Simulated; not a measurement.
# LaGd3Br4O4 (Amm2): melt, quench and glass, part 2 of 4

Aim: pack the atoms of LaGd3Br4O4 (Amm2) at random at 1.08 times the crystal's volume, melt them at 3794 K, quench, and relax to a glass.

DFT PBE, scalar-relativistic, plane waves, PAW. Earlier steps stand in the parts before.

## Step 8: Positions and forces

Extended XYZ, with forces in eV/Å:

```xyz
12
Lattice="6.764 0.000 0.000 0.000 6.764 0.000 0.000 0.000 6.764" Properties=species:S:1:pos:R:3:forces:R:3 pbc="T T T" time_fs=60.0 T=1626 dE=3.0515
Br    3.131    0.097    0.137    0.542    0.646    1.358
Br    3.071    2.104    2.479   -1.356    1.247    0.456
Br    5.287    2.709    5.438   -0.219    0.574   -0.127
Br    6.945    4.238    1.305    0.144    0.866    0.119
Gd    6.268    5.429    3.948    2.202    0.115    0.506
Gd    2.688    5.978    4.541    1.486   -0.438    0.175
Gd   -0.011    2.025    2.983    2.949    0.279    2.122
La    4.058    4.414    1.193   -0.364   -0.330    0.520
O     5.419    7.815    2.219   -0.279   -2.245   -0.906
O     1.513    4.508    5.147   -1.940   -0.590   -0.695
O     4.264    5.447    3.250    0.797   -1.627   -2.114
O     1.127    0.148    3.832   -3.962    1.505   -1.413
12
Lattice="6.764 0.000 0.000 0.000 6.764 0.000 0.000 0.000 6.764" Properties=species:S:1:pos:R:3:forces:R:3 pbc="T T T" time_fs=120.0 T=3971 dE=5.4906
Br    3.098    0.436   -0.010    0.296   -0.745    0.971
Br    2.934    1.576    3.182    1.496    2.280   -1.154
Br    5.034    2.874    5.435   -0.139    0.667    0.189
Br    7.250    4.237    1.808    0.468    0.618   -4.677
Gd    6.430    5.380    3.882   -3.261    0.801    1.855
Gd    2.588    5.948    4.507    0.851   -1.307    0.502
Gd    0.088    2.103    3.232    0.321   -2.527    1.260
La    4.073    4.564    1.273    1.128   -1.736   -7.205
O     5.776    7.571    2.139   -0.275   -0.564    0.365
O     0.960    3.936    4.583    0.910    2.475    0.323
O     3.765    5.042    2.941    0.206    1.315    5.989
O     1.015    0.175    3.815   -2.000   -1.278    1.582
12
Lattice="6.764 0.000 0.000 0.000 6.764 0.000 0.000 0.000 6.764" Properties=species:S:1:pos:R:3:forces:R:3 pbc="T T T" time_fs=180.0 T=3052 dE=2.8760
Br    3.364    0.609   -0.208    0.917   -0.476    1.893
Br    2.907    1.658    3.089   -0.806    0.451   -0.179
Br    4.872    3.038    5.367    0.060    1.132    0.232
Br    7.158    4.038    1.490    0.306    0.321   -1.768
Gd    6.060    5.561    3.637   -1.183    2.867    2.327
Gd    2.228    5.957    4.718   -0.647    0.233   -1.461
Gd    0.271    2.287    3.477   -0.457   -3.346    2.225
La    4.423    4.932    0.981   -0.947    1.593    1.484
O     5.875    7.318    2.443    1.303    0.603    0.310
O     0.878    4.437    4.604    0.318   -2.388   -0.703
O     3.815    5.432    3.186    0.651   -1.278   -1.863
O     0.225    0.161    5.239    0.485    0.289   -2.496
12
Lattice="6.764 0.000 0.000 0.000 6.764 0.000 0.000 0.000 6.764" Properties=species:S:1:pos:R:3:forces:R:3 pbc="T T T" time_fs=240.0 T=2597 dE=5.2659
Br    3.278    0.315    0.110   -1.576    2.463   -2.188
Br    2.584    1.768    3.037   -0.063   -0.620   -0.091
Br    4.802    2.953    5.498    0.321    0.890   -0.570
Br    7.252    3.969    1.264   -0.335    1.125   -1.347
Gd    5.941    5.752    3.616    1.464    2.015    2.548
Gd    2.055    5.769    4.592    3.260    3.243    3.277
Gd   -0.038    2.434    3.291    0.927   -1.983    1.618
La    4.398    5.270    1.363    0.608   -2.392   -1.115
O     6.012    7.336    2.043   -0.402   -1.293    2.402
O     1.362    4.108    4.151   -4.279   -3.802   -1.033
O     3.548    5.593    3.229    3.979   -0.353   -1.629
O     0.351   -0.108    5.228   -3.904    0.705   -1.872
12
Lattice="6.764 0.000 0.000 0.000 6.764 0.000 0.000 0.000 6.764" Properties=species:S:1:pos:R:3:forces:R:3 pbc="T T T" time_fs=300.0 T=3581 dE=2.7170
Br    3.572    0.661    0.114   -0.948    0.237   -1.052
Br    2.433    1.891    3.196    2.466   -0.871   -0.424
Br    4.435    3.315    5.484   -0.068    1.373   -0.849
Br    7.119    3.771    0.760    0.031    0.274    0.887
Gd    6.001    5.803    3.789   -3.318    0.927    0.584
Gd    2.198    5.814    4.831    1.813    1.468   -0.439
Gd   -0.010    2.039    3.463   -3.307    1.760    0.722
La    4.371    5.124    1.198    0.722   -0.857   -1.505
O     5.252    7.579    2.547    2.625   -0.941    0.538
O     0.781    4.559    4.339   -0.184   -1.576   -0.541
O     3.556    5.472    2.919   -0.735   -0.412    3.108
O     0.077    0.534    5.029    0.901   -1.384   -1.030
12
Lattice="6.764 0.000 0.000 0.000 6.764 0.000 0.000 0.000 6.764" Properties=species:S:1:pos:R:3:forces:R:3 pbc="T T T" time_fs=360.0 T=2499 dE=4.5478
Br    3.284    0.788    0.064   -0.453   -1.519   -0.373
Br    2.310    2.292    3.011    1.202   -0.751   -0.376
Br    4.304    3.319    5.506   -0.826    0.690   -1.895
Br    6.797    3.678    0.620    1.728   -0.196    0.528
Gd    5.785    5.734    3.698    0.329    0.552   -1.606
Gd    2.289    5.770    4.738   -0.844   -0.254   -2.156
Gd   -0.195    2.152    3.805   -0.196   -0.184   -2.533
La    4.534    5.010    0.872   -1.240    2.905    2.275
O     6.037    7.724    1.808   -0.230   -1.117    3.576
O     0.775    4.474    3.989   -0.335    0.953    0.864
O     3.685    5.829    3.042   -0.235   -1.204    0.400
O    -0.287    0.386    4.897    1.100    0.126    1.296
12
Lattice="6.764 0.000 0.000 0.000 6.764 0.000 0.000 0.000 6.764" Properties=species:S:1:pos:R:3:forces:R:3 pbc="T T T" time_fs=420.0 T=3752 dE=5.4716
Br    3.433    0.842    0.051   -1.317    3.639   -1.698
Br    2.351    2.433    3.102   -0.158   -2.133   -0.739
Br    4.055    3.653    5.164    0.428    0.876    1.392
Br    6.748    3.673    0.605   -0.550    0.602    0.316
Gd    5.789    5.616    3.422    0.767    0.161    1.923
Gd    2.096    5.852    4.370   -2.263    2.998    4.988
Gd   -0.358    1.996    4.110    2.130    2.859    3.317
La    4.105    5.417    0.857    0.739   -4.851    1.531
O     6.360    7.478    2.769   -1.757   -2.542   -4.587
O     0.816    4.632    3.530   -2.699   -1.344    0.015
O     3.330    5.353    3.067    5.963    0.002   -6.211
O     0.277    0.237    5.146   -1.283   -0.266   -0.248
12
Lattice="6.764 0.000 0.000 0.000 6.764 0.000 0.000 0.000 6.764" Properties=species:S:1:pos:R:3:forces:R:3 pbc="T T T" time_fs=480.0 T=4106 dE=4.6720
Br    2.992    0.792   -0.620    1.150    2.998    2.026
Br    1.743    2.072    3.105    4.451   -0.708   -1.981
Br    4.046    4.089    4.969   -0.433   -2.290   -1.780
Br    6.641    3.666    0.352   -0.266   -0.088   -0.328
Gd    5.818    5.521    3.346   -4.933    2.897    0.427
Gd    2.045    6.159    4.322   -0.442   -2.857   -4.389
Gd   -0.331    1.893    4.241   -4.371    0.503    0.249
La    3.886    5.281    0.564    0.943    0.543    4.218
O     5.562    7.351    2.367    0.517    1.211    1.146
O     0.480    4.389    3.338    4.431   -2.037    0.810
O     3.281    5.354    2.523    0.277    0.011   -0.241
O     0.212    0.036    5.011   -1.323   -0.182   -0.158
```

## Step 9: The quench, with velocities drawn anew

input.yaml reads:

```yaml
crystal:
  lattice:
    - [6.7635090321, 0.0, 0.0]
    - [0.0, 6.7635090321, 0.0]
    - [0.0, 0.0, 6.7635090321]
  atoms:
    - { symbol: Br, position: [0.4423972962, 0.1170750724, 0.9082698724] }
    - { symbol: Br, position: [0.2577301708, 0.3062965622, 0.4591018633] }
    - { symbol: Br, position: [0.5982246291, 0.604601199, 0.7346798394] }
    - { symbol: Br, position: [0.9818425479, 0.5420505861, 0.0520820146] }
    - { symbol: Gd, position: [0.8602395098, 0.8163280627, 0.4946940115], spin: 7.467 }
    - { symbol: Gd, position: [0.3023270582, 0.9106712151, 0.6390588254], spin: 7.467 }
    - { symbol: Gd, position: [0.9510390533, 0.279875724, 0.6270833093], spin: 7.467 }
    - { symbol: La, position: [0.5746187946, 0.7808585353, 0.0834124624] }
    - { symbol: O, position: [0.8224148276, 0.0868444007, 0.3499113681] }
    - { symbol: O, position: [0.0709181198, 0.6489181976, 0.4935584764] }
    - { symbol: O, position: [0.4851144079, 0.7916220779, 0.3731005003] }
    - { symbol: O, position: [0.0313969007, 0.0053833279, 0.7408766151] }
basis:
  ecutwfc: 420
kpoints:
  mp_grid: { grid: [1, 1, 1] }
hamiltonian:
  xc: pbe
scf:
  occupations: { method: gaussian, width: 0.1 }
  lower_state_search: "off"
  convergence: { dr2_threshold: 1.0e-06 }
output:
  forces: true
  stress: true
  eigenvalues: true
  populations: true
magnetization:
  spin_polarized: true
md:
  timestep: 2.0
  n_steps: 240
  ensemble: nvt_langevin
  friction: 0.04
  temperature: 3794
  initial_velocities: maxwell_boltzmann
  seed: 434542
  temperature_schedule: [{ n_steps: 240, end_temperature: 300 }]
```

Command:

```
dft run input.yaml --threads 8 --pin off --max-ram 14336MiB --backend cpu --events-out ev --progress --plain --runs-dir out
```

Output, cut to the lines that bear on the results:

```text
Warning: md: disabling space-group detection — thermal motion breaks the input geometry's symmetry, so no spatial operation reduces the k-mesh or symmetrises the density; time reversal is kept, so that k and −k are solved as one point where they differ and the mesh holds both, and exact [...]
Warning: scf.convergence.dr2_threshold = 1e-6 eV is looser than this run's default, which is 1e-7 eV or tighter. The error in the forces grows as the threshold's square root, so leave the key out unless less accurate forces are enough
Warning: output.stress: scf.convergence.dr2_threshold = 1e-6 eV is looser than the 1.2e-9 eV advised for a printed stress (1e-10 eV for each atom of the cell: 12). What an SCF threshold leaves in a stress goes as its square root, and in the free energy as the threshold itself, and one [...]
Warning: RAYON_NUM_THREADS=8 ignored (pool sized by the plan → 8); use --threads N
[...]
md step     0: t =     0.00 fs  T =  3477.8 K (target 3794.0 K)  F+E_penalty+E_count = -47662.31147347 eV  E_kin = 5.394537 eV  P_inst = 11.4022 GPa  (23 SCF iters)
[...]
md step     7: t =    14.00 fs  T =  3977.4 K (target 3699.4 K)  F+E_penalty+E_count = -47662.80329696 eV  E_kin = 6.169486 eV  P_inst = 6.9143 GPa  (9 SCF iters)
[...]
md step    14: t =    28.00 fs  T =  4209.8 K (target 3597.5 K)  F+E_penalty+E_count = -47663.90087481 eV  E_kin = 6.529940 eV  P_inst = 5.5553 GPa  (10 SCF iters)
[...]
md step    21: t =    42.00 fs  T =  3867.1 K (target 3495.6 K)  F+E_penalty+E_count = -47664.00216186 eV  E_kin = 5.998320 eV  P_inst = 7.1114 GPa  (9 SCF iters)
[...]
md step    26: t =    52.00 fs  T =  3944.8 K (target 3422.8 K)  F+E_penalty+E_count = -47663.59152138 eV  E_kin = 6.118931 eV  P_inst = 8.0973 GPa  (8 SCF iters)
md step    27: t =    54.00 fs  T =  3322.8 K (target 3408.2 K)  F+E_penalty+E_count = -47663.72322503 eV  E_kin = 5.154104 eV  P_inst = 7.8550 GPa  (9 SCF iters)
```

## Step 10: More of the same log: quench, thermostat set-point from 3794 to 300 K

The log, continued, cut to the lines that bear on the results:

```text
md step    28: t =    56.00 fs  T =  3927.5 K (target 3393.6 K)  F+E_penalty+E_count = -47663.95734612 eV  E_kin = 6.091956 eV  P_inst = 8.2581 GPa  (9 SCF iters)
[...]
md step    57: t =   114.00 fs  T =  4426.1 K (target 2971.5 K)  F+E_penalty+E_count = -47663.20594682 eV  E_kin = 6.865400 eV  P_inst = 10.3011 GPa  (9 SCF iters)
[...]
md step   115: t =   230.00 fs  T =  2344.7 K (target 2127.1 K)  F+E_penalty+E_count = -47663.61218187 eV  E_kin = 3.636925 eV  P_inst = 6.0283 GPa  (9 SCF iters)
[...]
md step   144: t =   288.00 fs  T =  1432.5 K (target 1704.9 K)  F+E_penalty+E_count = -47664.09573311 eV  E_kin = 2.221907 eV  P_inst = 3.6327 GPa  (8 SCF iters)
md step   145: t =   290.00 fs  T =  1384.0 K (target 1690.3 K)  F+E_penalty+E_count = -47664.13109789 eV  E_kin = 2.146812 eV  P_inst = 3.7769 GPa  (8 SCF iters)
```

## Step 11: The output, continued: quench, thermostat set-point from 3794 to 300 K

The log, continued, cut to the lines that bear on the results:

```text
md step   146: t =   292.00 fs  T =  1486.3 K (target 1675.8 K)  F+E_penalty+E_count = -47664.19051735 eV  E_kin = 2.305501 eV  P_inst = 3.9724 GPa  (8 SCF iters)
[...]
md step   169: t =   338.00 fs  T =  1485.7 K (target 1340.9 K)  F+E_penalty+E_count = -47664.79672968 eV  E_kin = 2.304500 eV  P_inst = 4.7220 GPa  (8 SCF iters)
[...]
  site symbol       q [e]    m [muB]
     0     Br      7.0681    -0.0012
     1     Br      7.1533     0.0127
     2     Br      7.1303    -0.0097
     3     Br      7.2166    -0.0052
     4     Gd     17.1917     6.9474
     5     Gd     17.2613     6.9608
     6     Gd     17.2355     6.9581
     7     La     10.4549     0.0127
     8      O      6.6069     0.0285
     9      O      6.5224     0.0431
    10      O      6.3593     0.0116
    11      O      6.4880     0.0309
  spilling = 0.002664 (of n_electrons = 117.000000)
```

Run time: 4.4 min. Hardware: 8 threads of Arm Neoverse V2, shared host; peak memory 0.66 GiB.

## Step 12: What the atoms did

The trajectory, every 10 steps (energies from step 0); msd is the mean square displacement from the start, the centre of mass held:

| time (fs) | T (K) | potential energy change (meV/atom) | pressure (GPa) | msd O (Å²) | msd Br (Å²) | msd Gd (Å²) | msd La (Å²) |
| --- | --- | --- | --- | --- | --- | --- | --- |
| 0.0 | 3478 | 0.0 | 11.4 | 0.000 | 0.000 | 0.000 | 0.000 |
| 20.0 | 3297 | -63.1 | 5.3 | 0.117 | 0.043 | 0.012 | 0.001 |
| 40.0 | 4208 | -152.5 | 7.0 | 0.265 | 0.167 | 0.033 | 0.011 |
| 60.0 | 4416 | -167.1 | 9.2 | 0.262 | 0.207 | 0.050 | 0.078 |
| 80.0 | 2888 | -46.6 | 6.9 | 0.349 | 0.260 | 0.067 | 0.169 |
| 100.0 | 3333 | 59.6 | 7.7 | 0.455 | 0.333 | 0.085 | 0.198 |
| 120.0 | 4649 | -86.8 | 8.7 | 0.314 | 0.401 | 0.103 | 0.155 |
| 140.0 | 2006 | 57.3 | 2.9 | 0.763 | 0.446 | 0.124 | 0.094 |
| 160.0 | 3053 | 17.2 | 2.5 | 0.777 | 0.449 | 0.121 | 0.063 |
| 180.0 | 2479 | -87.1 | 2.6 | 0.558 | 0.457 | 0.127 | 0.027 |
| 200.0 | 2577 | -120.5 | 3.3 | 0.385 | 0.513 | 0.145 | 0.029 |
| 220.0 | 1833 | -69.4 | 6.0 | 0.354 | 0.510 | 0.179 | 0.041 |
| 240.0 | 2425 | -112.6 | 6.5 | 0.357 | 0.408 | 0.164 | 0.067 |
| 260.0 | 1866 | -107.2 | 9.8 | 0.417 | 0.389 | 0.153 | 0.130 |
| 280.0 | 1538 | -140.2 | 3.5 | 0.674 | 0.365 | 0.184 | 0.129 |
| 300.0 | 1385 | -196.1 | 4.3 | 0.760 | 0.346 | 0.229 | 0.119 |
| 320.0 | 1522 | -165.6 | 5.8 | 0.747 | 0.383 | 0.279 | 0.104 |
| 340.0 | 1320 | -208.3 | 4.6 | 0.551 | 0.460 | 0.309 | 0.138 |
| 360.0 | 1118 | -222.9 | 3.9 | 0.563 | 0.493 | 0.296 | 0.150 |
| 380.0 | 1159 | -266.8 | 5.7 | 0.555 | 0.490 | 0.292 | 0.158 |
| 400.0 | 1126 | -272.4 | 3.5 | 0.878 | 0.479 | 0.314 | 0.198 |
| 420.0 | 861 | -291.3 | 4.3 | 0.855 | 0.524 | 0.356 | 0.203 |
| 440.0 | 735 | -316.9 | 5.3 | 0.658 | 0.547 | 0.372 | 0.191 |
| 460.0 | 697 | -320.0 | 5.8 | 0.689 | 0.581 | 0.356 | 0.213 |
| 480.0 | 547 | -323.8 | 7.7 | 0.660 | 0.627 | 0.371 | 0.225 |

time (fs), T (K) and a bar:
```
      0.0       3478 #####################
     20.0       3297 ###################
     42.0       3867 #######################
     62.0       3391 ####################
     84.0       2626 ###############
    104.0       2682 ###############
    126.0       4817 ##############################
    146.0       2208 ############
    166.0       2284 ############
    188.0       1918 ##########
    208.0       1884 #########
    230.0       2345 #############
    250.0       2858 ################
    272.0       1596 #######
    292.0       1486 #######
    314.0       1344 ######
    334.0       1389 ######
    354.0       1362 ######
    376.0       1016 ###
    396.0       1471 ######
    418.0        835 ##
    438.0        885 ##
    460.0        697 #
    480.0        547
```

Pair distribution over the second half of the run:

| r (Å) | g Br–Br | g Br–O | g O–O |
| --- | --- | --- | --- |
| 0.68 | 0.00 | 0.00 | 0.00 |
| 0.84 | 0.00 | 0.00 | 0.00 |
| 1.00 | 0.00 | 0.00 | 0.00 |
| 1.16 | 0.00 | 0.00 | 0.00 |
| 1.32 | 0.00 | 0.00 | 0.00 |
| 1.48 | 0.00 | 0.00 | 0.00 |
| 1.64 | 0.00 | 0.00 | 0.00 |
| 1.80 | 0.00 | 0.00 | 0.00 |
| 1.96 | 0.00 | 0.00 | 0.00 |
| 2.12 | 0.00 | 0.00 | 0.00 |
| 2.28 | 0.00 | 0.00 | 0.08 |
| 2.44 | 0.00 | 0.00 | 0.95 |
| 2.60 | 0.00 | 0.02 | 3.03 |
| 2.76 | 0.13 | 0.34 | 3.43 |
| 2.92 | 0.37 | 1.21 | 2.85 |
| 3.08 | 1.32 | 1.60 | 1.49 |
| 3.24 | 2.04 | 1.65 | 0.62 |

First peaks of g(r) that rise above 1 (not always the tallest), and, where a minimum follows, the mean number of second-named atoms round a first-named one up to the next minimum:

| pair | peak (Å) | height | minimum (Å) | neighbours |
| --- | --- | --- | --- | --- |
| Br–O | 3.00 | 1.7 | - | - |
| O–O | 2.68 | 3.5 | - | - |

## Step 13: Positions and forces

Extended XYZ, with forces in eV/Å:

```xyz
12
Lattice="6.764 0.000 0.000 0.000 6.764 0.000 0.000 0.000 6.764" Properties=species:S:1:pos:R:3:forces:R:3 pbc="T T T" time_fs=60.0 T=4416 dE=-2.0055
Br    3.150    1.112    6.090    0.522   -0.887    0.355
Br    1.881    1.487    2.562   -0.179    0.088   -0.446
Br    4.112    3.858    4.795   -1.308   -1.551    1.845
Br    6.874    3.772    0.405   -0.783    0.238    0.001
Gd    5.743    5.373    3.504    0.549   -1.275    0.470
Gd    1.860    6.142    4.196    2.387   -3.034   -0.010
Gd    6.320    1.692    4.078    0.651    4.955    1.800
La    4.093    5.298    0.699    0.028    0.670   -0.867
O     5.177    0.524    3.095   -1.525   -0.026   -2.308
O     0.744    4.278    3.442    0.207    1.631    1.083
O     3.571    5.058    2.568   -0.142    0.288   -0.915
O     0.168    0.079    5.220   -0.408   -1.097   -1.007
12
Lattice="6.764 0.000 0.000 0.000 6.764 0.000 0.000 0.000 6.764" Properties=species:S:1:pos:R:3:forces:R:3 pbc="T T T" time_fs=120.0 T=4649 dE=-1.0417
Br    3.403    1.320    6.248    0.145   -1.279   -0.787
Br    1.778    1.608    2.330   -0.615   -1.015    1.575
Br    4.136    3.796    4.613   -2.298   -0.633    2.155
Br    7.002    3.982    0.288   -0.708    0.099    0.290
Gd    5.840    5.209    3.401   -1.912   -0.519   -0.639
Gd    2.044    6.140    4.304   -0.353   -1.018   -0.868
Gd    6.026    1.611    4.209   -0.581    1.761   -2.168
La    4.164    5.386    0.762    1.084    1.482   -2.104
O     5.225    0.103    2.543   -0.535    3.654   -0.185
O     0.717    4.457    3.829    5.355   -0.804    1.308
O     3.322    4.618    2.220   -0.748   -0.128    1.353
O     0.069    0.087    5.065    1.166   -1.601    0.069
12
Lattice="6.764 0.000 0.000 0.000 6.764 0.000 0.000 0.000 6.764" Properties=species:S:1:pos:R:3:forces:R:3 pbc="T T T" time_fs=180.0 T=2479 dE=-1.0451
Br    3.458    1.182    5.781    0.767   -1.135    1.469
Br    1.774    1.402    2.168    0.013   -0.351    0.794
Br    3.754    3.706    4.580    0.198   -0.145    0.714
Br    6.953    3.703    0.386   -1.538    0.301    0.729
Gd    5.799    5.075    3.523    2.830    1.337    0.000
Gd    2.221    6.148    4.257   -2.043   -1.474   -2.196
Gd    6.074    1.800    4.092    1.737   -1.932   -0.988
La    3.927    5.257    0.532    1.110    1.005    0.327
O     5.568   -0.017    2.405   -0.646    0.708    0.838
O     1.006    4.348    4.472   -1.096    0.887   -1.796
O     3.307    4.992    2.318   -0.226    0.225    0.469
O     0.291    0.179    4.887   -1.106    0.574   -0.361
12
Lattice="6.764 0.000 0.000 0.000 6.764 0.000 0.000 0.000 6.764" Properties=species:S:1:pos:R:3:forces:R:3 pbc="T T T" time_fs=240.0 T=2425 dE=-1.3514
Br    3.705    1.085    5.592    1.566   -0.913    2.368
Br    1.910    1.644    2.214    0.001    0.033    0.408
Br    3.741    3.723    4.501    0.571    0.467    0.028
Br    6.973    3.547    0.104   -1.197    0.501    0.308
Gd    5.894    5.280    3.691    0.519    1.368    0.088
Gd    2.170    6.310    4.173    3.014   -1.000   -2.057
Gd    6.279    1.718    3.824    0.293    0.292   -0.544
La    3.900    5.194    0.616    0.195    0.807    0.837
O     5.679    0.376    2.350   -0.480   -1.134    1.423
O     0.982    4.666    4.088   -1.205   -2.703   -1.077
O     3.031    5.337    2.377    1.162   -0.119   -2.164
O     0.452    0.099    4.896   -4.439    2.400    0.381
12
Lattice="6.764 0.000 0.000 0.000 6.764 0.000 0.000 0.000 6.764" Properties=species:S:1:pos:R:3:forces:R:3 pbc="T T T" time_fs=300.0 T=1385 dE=-2.3529
Br    3.683    0.900    5.859    1.104    0.868    0.749
Br    1.833    2.030    2.315    0.320   -0.685   -0.102
Br    3.747    3.585    4.264    0.988    0.795    0.204
Br    6.892    3.800    0.132   -1.381    0.036    0.446
Gd    5.931    5.246    3.726    0.899    0.128   -0.013
Gd    2.203    6.321    4.171   -0.695   -1.462   -2.631
Gd    6.339    1.717    3.600   -2.116    0.860   -1.416
La    3.952    5.347    0.673    0.825   -0.002    1.207
O     5.389    0.040    2.111    0.471   -0.454    1.953
O     1.082    4.593    4.303   -0.843   -0.074   -1.183
O     2.557    5.714    2.015    0.007   -0.079    0.705
O     0.092    0.180    4.744    0.420    0.070    0.080
12
Lattice="6.764 0.000 0.000 0.000 6.764 0.000 0.000 0.000 6.764" Properties=species:S:1:pos:R:3:forces:R:3 pbc="T T T" time_fs=360.0 T=1118 dE=-2.6748
Br    3.822    0.831    5.900    0.567    0.748   -0.383
Br    1.747    1.656    2.121    0.368    0.622   -0.072
Br    3.757    3.696    4.302    0.099   -0.585    0.246
Br    6.648    4.014    0.346   -0.881   -0.298    0.527
Gd    5.885    5.260    3.733    2.468    0.818    1.082
Gd    2.084    6.362    4.078    0.341   -0.484    0.144
Gd    6.173    1.745    3.456    0.405   -0.302    1.138
La    3.899    5.319    0.708    0.080   -0.488    0.771
O     5.744    0.114    2.282   -1.391   -0.516    0.581
O     1.075    4.546    4.057   -2.081   -0.310   -0.171
O     2.546    5.514    2.151    1.259   -0.039   -0.975
O     0.235    0.213    5.029   -1.236    0.833   -2.888
12
Lattice="6.764 0.000 0.000 0.000 6.764 0.000 0.000 0.000 6.764" Properties=species:S:1:pos:R:3:forces:R:3 pbc="T T T" time_fs=420.0 T=861 dE=-3.4962
Br    3.748    0.836    5.829    0.505   -0.157    0.635
Br    1.832    1.611    2.033   -0.362    0.656   -0.093
Br    3.740    3.538    4.386    0.436    0.818   -0.197
Br    6.476    3.970    0.403    0.072   -0.491    1.002
Gd    5.840    5.293    3.606    0.917    1.541    1.086
Gd    2.111    6.357    4.038   -0.785   -0.228   -0.967
Gd    6.063    2.004    3.227    0.095   -2.459   -0.001
La    3.927    5.263    0.715   -0.578    0.711   -0.296
O     5.109    0.171    2.532   -0.769    0.349   -1.557
O     0.954    4.662    4.346   -0.805   -0.365   -0.564
O     2.575    5.418    2.102   -0.173   -0.334    0.612
O    -0.055    0.447    4.421    1.448   -0.041    0.340
12
Lattice="6.764 0.000 0.000 0.000 6.764 0.000 0.000 0.000 6.764" Properties=species:S:1:pos:R:3:forces:R:3 pbc="T T T" time_fs=480.0 T=547 dE=-3.8858
Br    3.971    0.766    5.779    0.086    1.161   -1.165
Br    1.723    1.693    2.184    1.405    0.525   -1.431
Br    3.631    3.657    4.226    0.996    0.146    0.434
Br    6.331    3.986    0.602    0.273   -0.478    0.574
Gd    5.885    5.328    3.588   -1.547    1.051   -0.038
Gd    2.089    6.274    3.935    1.109   -0.134   -0.494
Gd    6.045    1.869    3.137   -1.833    1.721   -0.764
La    3.854    5.413    0.672    0.790   -0.491   -0.373
O     4.999    0.266    2.334   -0.003   -1.095   -0.303
O     0.871    4.503    3.995   -0.025    0.167    0.329
O     2.536    5.387    2.029   -1.576    0.030    1.137
O     0.187    0.513    4.211    0.327   -2.603    2.094
```

(Continued in part 3 of 4.)
